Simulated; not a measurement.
# Ag: relaxing cell and atoms and elastic constants

Aim: for Ag, 2 runs in a chain (relaxing cell and atoms and elastic constants).

Method: DFT LDA, scalar-relativistic, plane waves, PAW.

**Experimental background.**

“Chemical Reactivity of Supported ZnO Clusters: Undercoordinated Zinc and Oxygen Atoms as Active Sites”, 2020, pmc:7756222 quotes, for a bulk crystal of Ag: lattice constant a 4.0857 Å.

The results are compared with them further down.

## Step 1: Starting point

The structure is cubic, space group Fm-3m (No. 225). Conventional cell: a = 4.010 Å, b = 4.010 Å, c = 4.010 Å, α = 90.00°, β = 90.00°, γ = 90.00°. Ag (site symmetry m-3m) is surrounded by 12 Ag at 2.84 Å.

Structure file:

```
CELL_PARAMETERS angstrom
0.00000 2.00500 2.00500
2.00500 0.00000 2.00500
2.00500 2.00500 0.00000
ATOMIC_POSITIONS crystal
Ag 0.00000 0.00000 0.00000
```

## Step 2: Relaxing cell and atoms: Ag, no spin

The input, input.yaml:

```yaml
crystal:
  lattice:
    - [0.0, 2.005, 2.005]
    - [2.005, 0.0, 2.005]
    - [2.005, 2.005, 0.0]
  atoms:
    - { symbol: Ag, position: [0.0, 0.0, 0.0] }
scf:
  occupations: { method: gaussian, width: 0.1 }
output:
  forces: true
  stress: true
  eigenvalues: true
  write_density: true
  write_potential: true
  elf: true
  volumetric_format: npy
hamiltonian:
  xc: lda
relax:
  f_tol: 0.003
  max_steps: 60
  cell: { stress_tol: 0.02 }
kpoints:
  mp_grid: { grid: [36, 36, 36] }
```

On the command line:

```sh
$ dft run input.yaml --threads 8 --pin off --max-ram 16384MiB --backend cpu --events-out ev --progress --plain --runs-dir out
```

The program printed:

```text
Warning: RAYON_NUM_THREADS=8 ignored (pool sized by the plan → 8); use --threads N
Engine: dft, x86_64-unknown-linux-gnu
Pseudopotentials: kind: paw
Pseudopotential: Ag, paw, valence charge 19, recommended cutoff 420 eV (normal), Ag.paw
Functional definition: SPW92
  exchange = slater_x
  correlation = pw_c
Crystal: 1 atoms, lattice volume = 16.120 Å³
Basis set: ecut = 420 eV, 331 PW (Γ)
Bands: 14, of which v1, the nominal top of the filled ones, is band 10 counted from 1 (9 counted from 0)
Symmetry: 48 space group operations
Space group: Fm-3m (ITA 225), of the structure as read, at distance tolerance 2.5e-5 Å
k-points: 1240 of 46656
Non-local potential: Ag, projectors of the file, l = 0: 3, l = 1: 2, l = 2: 2, l = 3: 1
PAW form: soft (Blöchl's): semilocal exchange-correlation on the pseudo side does not see the compensation charge
PAW frozen core: Ag, regenerated for the run's functional, and the local potential with it (the file was generated under x = pbe(κ = 0.804, μ = 0.2195149727645171), c = pbe(β = 0.06672455060314922))
PAW one-centre angular grid: Ag, 590 points (default); XC on 64 Gauss nodes
Initial density: superposition of atomic densities (neutral atoms: chi_scale 0, normalization atom), corrected by the library's trained network
Initial wavefunctions: pseudopotential atomic-orbital guess
Functional: x = slater, c = lda
SCF iter   1: F=—  HF=-7458.161581 eV  |F-HF|=—  |Δ(HF+E_count)|=         —  Δρ=1.40e-2  dr2=2.62e-2  ethr=1.77e-3  ⟨swp⟩=4.6  Hψ=86345  notcnv=0
preconditioner: auto → none  [metal: Δε(μ)=0.018 eV  Ē_g=16.640 eV  σ=0.100 eV  W_gap=0.10  n_scr=8 (ndim 8)  ℏωp=30.7 eV  f_vac=0.000  D(μ)=0.29/eV (n_scr^D=0)  sad-step TF]
SCF iter   2: F=—  HF=-7458.153732 eV  |F-HF|=—  |Δ(HF+E_count)|=   7.85e-3  Δρ=4.65e-3  dr2=2.29e-3  ethr=1.38e-4  ⟨swp⟩=1.8  Hψ=29479  notcnv=0  defer=44
SCF iter   3: F=—  HF=-7458.152981 eV  |F-HF|=—  |Δ(HF+E_count)|=   7.51e-4  Δρ=1.36e-3  dr2=7.15e-5  ethr=1.21e-5  ⟨swp⟩=2.3  Hψ=22878  notcnv=0  defer=45
SCF iter   4: F=—  HF=-7458.152976 eV  |F-HF|=—  |Δ(HF+E_count)|=   4.46e-6  Δρ=1.71e-4  dr2=9.27e-7  ethr=3.76e-7  ⟨swp⟩=2.0  Hψ=28298  notcnv=0  defer=45
iter 5 did not close the SCF: its close was put off for the readings that it lacked (scf_convergence_deferred on its scf_iter line)
SCF iter   5: F=-7458.152977 eV  HF=-7458.152977 eV  |F-HF|=2.64e-8  |Δ(HF+E_count)|=   4.86e-7  Δρ=1.76e-5  dr2=3.80e-8  ethr=4.88e-9  ⟨swp⟩=2.0  Hψ=21836  notcnv=0  defer=45
SCF iter   6: F=-7458.152977 eV  HF=-7458.152977 eV  |F-HF|=2.32e-10  |Δ(HF+E_count)|=   7.69e-9  Δρ=1.43e-6  dr2=2.73e-10  ethr=2.00e-10  ⟨swp⟩=5.5  Hψ=88205  notcnv=0
SCF 1 converged in 6 iterations: F = -7458.152977 eV  dr2 = 2.73e-10
relax step   1: F+E_penalty+E_count = -7458.15297672 eV  Δ(F+E_penalty+E_count) = +0.000e0 eV  max|allowed force component| = 0.000e0 eV/Å  Δτ_max = 0.0000 Å  P = -0.972 GPa  Ω = 16.120 Å³  (6 SCF iters, dr2 threshold 1.00e-7 eV, accepted)
Crystal: 1 atoms, lattice volume = 15.916 Å³
Initial density: handed on by an earlier stage of this run
Initial wavefunctions: those handed on with the density
iter 1 solved again at ethr=1.44e-6 eV; its pass at ethr=3.10e-3 eV (dr2=2.74e-4 eV) is discarded
SCF iter   1: F=—  HF=-7458.153241 eV  |F-HF|=—  |Δ(HF+E_count)|=         —  Δρ=1.36e-3  dr2=3.18e-4  ethr=1.44e-6  ⟨swp⟩=2.2  Hψ=111398  notcnv=0
preconditioner: auto → none  [metal: Δε(μ)=0.007 eV  Ē_g=16.869 eV  σ=0.100 eV  W_gap=0.04  n_scr=8 (ndim 8)  ℏωp=30.9 eV  f_vac=0.000  D(μ)=0.29/eV (n_scr^D=0)]
SCF iter   2: F=—  HF=-7458.153166 eV  |F-HF|=—  |Δ(HF+E_count)|=   7.54e-5  Δρ=8.08e-4  dr2=5.35e-5  ethr=1.44e-6  ⟨swp⟩=2.0  Hψ=24390  notcnv=0
SCF iter   3: F=—  HF=-7458.153139 eV  |F-HF|=—  |Δ(HF+E_count)|=   2.73e-5  Δρ=2.32e-4  dr2=3.87e-6  ethr=2.82e-7  ⟨swp⟩=2.4  Hψ=26068  notcnv=0
SCF iter   4: F=-7458.153137 eV  HF=-7458.153137 eV  |F-HF|=2.43e-9  |Δ(HF+E_count)|=   1.38e-6  Δρ=1.85e-5  dr2=1.74e-8  ethr=5.26e-10  ⟨swp⟩=5.8  Hψ=92389  notcnv=0
SCF 2 converged in 4 iterations: F = -7458.153137 eV  dr2 = 1.74e-8
relax step   2: F+E_penalty+E_count = -7458.15313744 eV  Δ(F+E_penalty+E_count) = -1.607e-4 eV  max|allowed force component| = 0.000e0 eV/Å  Δτ_max = 0.0000 Å  P = +0.790 GPa  Ω = 15.916 Å³  energy of the carried Pulay correction = +2.813e-5 eV  (4 SCF iters, dr2 threshold 1.00e-7 eV, accepted)
Crystal: 1 atoms, lattice volume = 16.007 Å³
iter 1 solved again at ethr=2.78e-7 eV; its pass at ethr=3.10e-3 eV (dr2=5.29e-5 eV) is discarded
SCF iter   1: F=—  HF=-7458.153364 eV  |F-HF|=—  |Δ(HF+E_count)|=         —  Δρ=6.08e-4  dr2=6.40e-5  ethr=2.78e-7  ⟨swp⟩=2.2  Hψ=108155  notcnv=0
preconditioner: auto → none  [metal: Δε(μ)=0.002 eV  Ē_g=16.822 eV  σ=0.100 eV  W_gap=0.01  n_scr=8 (ndim 8)  ℏωp=30.8 eV  f_vac=0.000  D(μ)=0.30/eV (n_scr^D=0)]
SCF iter   2: F=—  HF=-7458.153348 eV  |F-HF|=—  |Δ(HF+E_count)|=   1.60e-5  Δρ=3.59e-4  dr2=1.08e-5  ethr=2.78e-7  ⟨swp⟩=2.0  Hψ=24377  notcnv=0
SCF iter   3: F=—  HF=-7458.153344 eV  |F-HF|=—  |Δ(HF+E_count)|=   3.55e-6  Δρ=1.00e-4  dr2=7.40e-7  ethr=5.68e-8  ⟨swp⟩=2.4  Hψ=26058  notcnv=0
SCF iter   4: F=-7458.153344 eV  HF=-7458.153344 eV  |F-HF|=2.31e-10  |Δ(HF+E_count)|=   2.81e-7  Δρ=7.71e-6  dr2=3.08e-9  ethr=5.26e-10  ⟨swp⟩=6.5  Hψ=91452  notcnv=0
SCF 3 converged in 4 iterations: F = -7458.153344 eV  dr2 = 3.08e-9
relax step   3: F+E_penalty+E_count = -7458.15334390 eV  Δ(F+E_penalty+E_count) = -2.065e-4 eV  max|allowed force component| = 0.000e0 eV/Å  Δτ_max = 0.0000 Å  P = -0.013 GPa  Ω = 16.007 Å³  energy of the carried Pulay correction = +1.557e-5 eV  (4 SCF iters, dr2 threshold 1.00e-7 eV, accepted)
Initial wavefunctions: pseudopotential atomic-orbital guess (no wavefunctions were taken with the density)
iter 1 solved again at ethr=1.12e-7 eV; its pass at ethr=3.10e-3 eV (dr2=2.13e-5 eV) is discarded
SCF iter   1: F=—  HF=-7458.153331 eV  |F-HF|=—  |Δ(HF+E_count)|=         —  Δρ=1.26e-5  dr2=3.84e-9  ethr=1.12e-7  ⟨swp⟩=2.4  Hψ=127474  notcnv=0
eigensolver tolerance schedule: the retry pair's looser diagonalisation over-reported the residual by 5561.77 of it (diagonalisation noise at 0.25 of the residual, at the tolerance the schedule requests for it); recorded, not acted on — ethr = c·dr2/N_el stays at c = 1.0e-1
preconditioner: auto → none  [metal: Δε(μ)=0.006 eV  Ē_g=16.819 eV  σ=0.100 eV  W_gap=0.03  n_scr=8 (ndim 8)  ℏωp=30.8 eV  f_vac=0.000  D(μ)=0.30/eV (n_scr^D=0)]
SCF iter   2: F=—  HF=-7458.153327 eV  |F-HF|=—  |Δ(HF+E_count)|=   3.48e-6  Δρ=6.36e-6  dr2=1.12e-9  ethr=2.02e-11  ⟨swp⟩=2.4  Hψ=28676  notcnv=0
SCF iter   3: F=—  HF=-7458.153327 eV  |F-HF|=—  |Δ(HF+E_count)|=   1.01e-9  Δρ=2.16e-6  dr2=6.39e-10  ethr=5.91e-12  ⟨swp⟩=2.6  Hψ=28138  notcnv=0
SCF iter   4: F=—  HF=-7458.153327 eV  |F-HF|=—  |Δ(HF+E_count)|=  2.02e-10  Δρ=2.37e-7  dr2=4.27e-12  ethr=3.36e-12  ⟨swp⟩=2.1  Hψ=24197  notcnv=0
SCF iter   5: F=-7458.153327 eV  HF=-7458.153327 eV  |F-HF|=0.00e0  |Δ(HF+E_count)|=  1.82e-12  Δρ=3.55e-8  dr2=2.01e-13  ethr=1.00e-12  ⟨swp⟩=4.0  Hψ=57320  notcnv=0
SCF 4 converged in 5 iterations: F = -7458.153327 eV  dr2 = 2.01e-13
relax step   4: F+E_penalty+E_count = -7458.15332732 eV  Δ(F+E_penalty+E_count) = +1.658e-5 eV  max|allowed force component| = 0.000e0 eV/Å  Δτ_max = 0.0000 Å  P = -0.011 GPa  Ω = 16.007 Å³  stress off target by 1.14e-2 GPa  SCF on the basis re-selected at this cell (its energy is not comparable with the rows above)  (5 SCF iters)
basis re-selected at this cell: Δ(F+E_penalty+E_count) = +1.658e-5 eV, ΔP = +0.001 GPa vs the last step (what re-selecting the basis moved, of the pressure what is left beyond the Pulay correction that the steps carried, after the strain that the cell walked since its last selection, with what the two solves' SCF thresholds leave and, on support functions, any second-order correction that the steps lacked; it is no measure of the basis error at this ecutwfc). This SCF's stress stands 1.14e-2 GPa from its target on what of the cell is left free (relax.cell.stress_tol is 2.00e-2 GPa) and its largest allowed force component is 0.00e0 eV/Å (relax.f_tol is 3.00e-3 eV/Å): within both
SCF converged after 5 iterations
Free energy (F): -7458.153327 eV
Harris-Foulkes:  -7458.153327 eV  (|F-HF|=0.00e0)
Internal energy: -7458.151831 eV  (E = F + TS)
E sigma→0 (E₀):  -7458.152579 eV
Entropy (-TS):   -0.001496 eV (-1.496 meV/atom)
Fermi energy:    18.485632 eV
--- Per-component energies (eV) ---
  E_band       = -215.654764
  E_kinetic    = 528.338384
  E_local      = -2098.598020  (includes V_loc(G=0)·N_el)
  E_nonlocal   = 86.174752
  E_hartree    = 958.318535
  E_xc         = -184.333642
  E_vxc        = -235.459299  (∫ρ·V_xc dr)
  E_paw        = -3770.031614  (= ΣΔE_a)
  E_vpaw       = -412.747869  (= ΣTr[D̂ρ^β])
  E_aug_tail   = 0.000244  (compensation charges beyond the density's cutoff)
  E_ewald      = -2978.745279
  E_core_change = 0.724807  (= ΣΔE_core)
  E_smearing   = -0.001496  (= −TS)
  E_closure    = 0.000000  (closes the sum)
  Σ components = -7458.153327   (vs F -7458.153327, Δ=0.00e0)
--- Forces (eV/Å), atoms counted from 1 ---
  atom   1  Ag    -0.00000000    -0.00000000    -0.00000000
  max |Σ_I F_I| component: 1.03e-32 eV/Å
--- Stress (GPa, compression-positive) ---
       -0.011444      -0.000000      -0.000000
       -0.000000      -0.011444      -0.000000
       -0.000000      -0.000000      -0.011444
  P = ⅓ Tr σ = -0.0114 GPa (-0.114 kbar)
--- Band table (eV; the first three rows and the last of 1240) ---
  k-point 0: bands = ["-73.4848", "-36.9169", "-36.9169", "-36.9169", "10.0924", "13.4402", "13.4402", "13.4402", "14.6216", "14.6216", "34.4347", "38.3007", "38.3007", "38.3007"]
  k-point 1: bands = ["-73.4846", "-36.9186", "-36.9172", "-36.9172", "10.1182", "13.4333", "13.4479", "13.4479", "14.6184", "14.6184", "34.4490", "38.0792", "38.3178", "38.3178"]
  k-point 2: bands = ["-73.4841", "-36.9234", "-36.9179", "-36.9179", "10.1948", "13.4138", "13.4705", "13.4705", "14.6093", "14.6093", "34.4833", "37.5097", "38.3680", "38.3680"]
  k-point 1239: bands = ["-73.4535", "-37.0588", "-37.0588", "-36.9994", "12.4256", "13.1120", "13.1120", "14.6137", "15.7580", "24.5995", "24.5995", "25.7143", "27.0247", "41.5251"]
--- Relaxed structure (3 steps of the walk, 3 accepted, 1 SCFs on fresh bases) ---
  F+E_penalty+E_count = -7458.15332732 eV   max|allowed force component| = 0.000e0 eV/Å   (the final SCF, on the basis selected at the relaxed cell)
  cell:  # Å, volume = 16.0068 Å³
    - [6.369215041119489e-35, 2.0002851867713063, 2.0002851867713063]
    - [2.0002851867713063, 1.4967655346630797e-34, 2.0002851867713063]
    - [2.0002851867713063, 2.0002851867713063, 9.553822561679236e-36]
  atoms:
    - { symbol: Ag, position: [0.0, 0.0, 0.0] }
```

Wall time 18 s (8 threads of Intel Xeon at 2.50GHz (Skylake/Cascade Lake), shared host); peak memory 0.66 GiB.

Relaxation path:

```
step  E - E(step 1) (eV/cell)  largest force component (eV/Å)  pressure (GPa)  volume (Å³)
   1                   0.0000                          0.0000           -0.97        16.12
   2                  -0.0002                          0.0000            0.79        15.92
   3                  -0.0004                          0.0000           -0.01        16.01
   4                  -0.0004                          0.0000           -0.01        16.01
```

Step 1 is the start. Step 4 repeats the geometry before it on a plane-wave basis chosen anew for that cell, so its energy need not be comparable with the rows above.

Lengths and angles in the start's conventional setting:

|  | before | after | change |
| --- | --- | --- | --- |
| a (Å) | 4.010 | 4.001 | -0.2 % |
| b (Å) | 4.010 | 4.001 | -0.2 % |
| c (Å) | 4.010 | 4.001 | -0.2 % |
| volume (Å³/atom) | 16.12 | 16.01 | -0.7 % |
| shortest distance (Å) | 2.835 | 2.829 | -0.2 % |
| space group (0.01 Å) | Fm-3m | Fm-3m | same |

The run keeps the 48 symmetry operations of the start, so it could not have lowered the symmetry.

The maps below are laid out on this run's own conventional cell (a, b, c = 4.001, 4.001, 4.001 Å).

Density in a lattice plane of the grid's cell (edges 4.00 and 4.00 Å, at 0.000 of the third edge), which holds Ag.

Values in e/Å³, 12 rows by 12 columns:
```
14.10  9.37  2.89  0.55  0.19  0.13  0.12  0.13  0.19  0.55  2.90  9.38
 4.44  2.89  0.97  0.33  0.20  0.19  0.20  0.19  0.20  0.33  0.97  2.90
 0.73  0.55  0.33  0.26  0.33  0.55  0.73  0.55  0.33  0.25  0.33  0.55
 0.20  0.19  0.20  0.33  0.97  2.89  4.44  2.90  0.97  0.33  0.20  0.19
 0.12  0.13  0.19  0.55  2.89  9.37 14.10  9.38  2.90  0.55  0.19  0.13
 0.11  0.12  0.20  0.73  4.44 14.10 21.17 14.10  4.44  0.73  0.20  0.12
 0.12  0.13  0.19  0.55  2.90  9.38 14.10  9.37  2.89  0.55  0.19  0.13
 0.20  0.19  0.20  0.33  0.97  2.90  4.44  2.89  0.97  0.33  0.20  0.19
 0.73  0.55  0.33  0.25  0.33  0.55  0.73  0.55  0.33  0.26  0.33  0.55
 4.44  2.90  0.97  0.33  0.20  0.19  0.20  0.19  0.20  0.33  0.97  2.89
14.10  9.38  2.90  0.55  0.19  0.13  0.12  0.13  0.19  0.55  2.89  9.37
21.17 14.10  4.44  0.73  0.20  0.12  0.11  0.12  0.20  0.73  4.44 14.10
```
Columns run along the first of these edges and rows up along the second, over one cell in 12 and 12 even steps from the bottom left corner. Atoms in the plane (fractional): Ag at (0.00, 0.00), Ag at (0.50, 0.50).

ELF in the same plane.

Ten even steps from ' ' (0.16) to '@' (0.87):
```
@@%%##**==::..                      ..::==**##%%
####**++--::                          ::--++**##
++++==--::..                          ..::--==++
----::....                              ..::::--
......              ..........              ....
                ....::------::::..              
              ..::--==++++++==--::..            
              ::--++**######**++--::            
            ..::==**##%%@@%%##**==::..          
            ..--==**##@@@@@@##**==--..          
            ..::==**##%%@@%%##**==::..          
              ::--++**######**++--::            
              ..::--==++++++==--::..            
                ..::::------::....              
......              ..........              ....
----::::..                              ....::--
++++==--::..                          ..::--==++
####**++--::                          ::--++**##
@@%%##**==::..                      ..::==**##%%
@@@@##**==--..                      ..--==**##@@
```
Columns run along the first of these edges and rows up along the second, over one cell in 24 and 20 even steps from the bottom left corner. Atoms in the plane (fractional): Ag at (0.00, 0.00), Ag at (0.50, 0.50).

Both are smooth fields of the valence electrons: close to the nuclei they are not physical.

(Continued in part 2 of 2.)
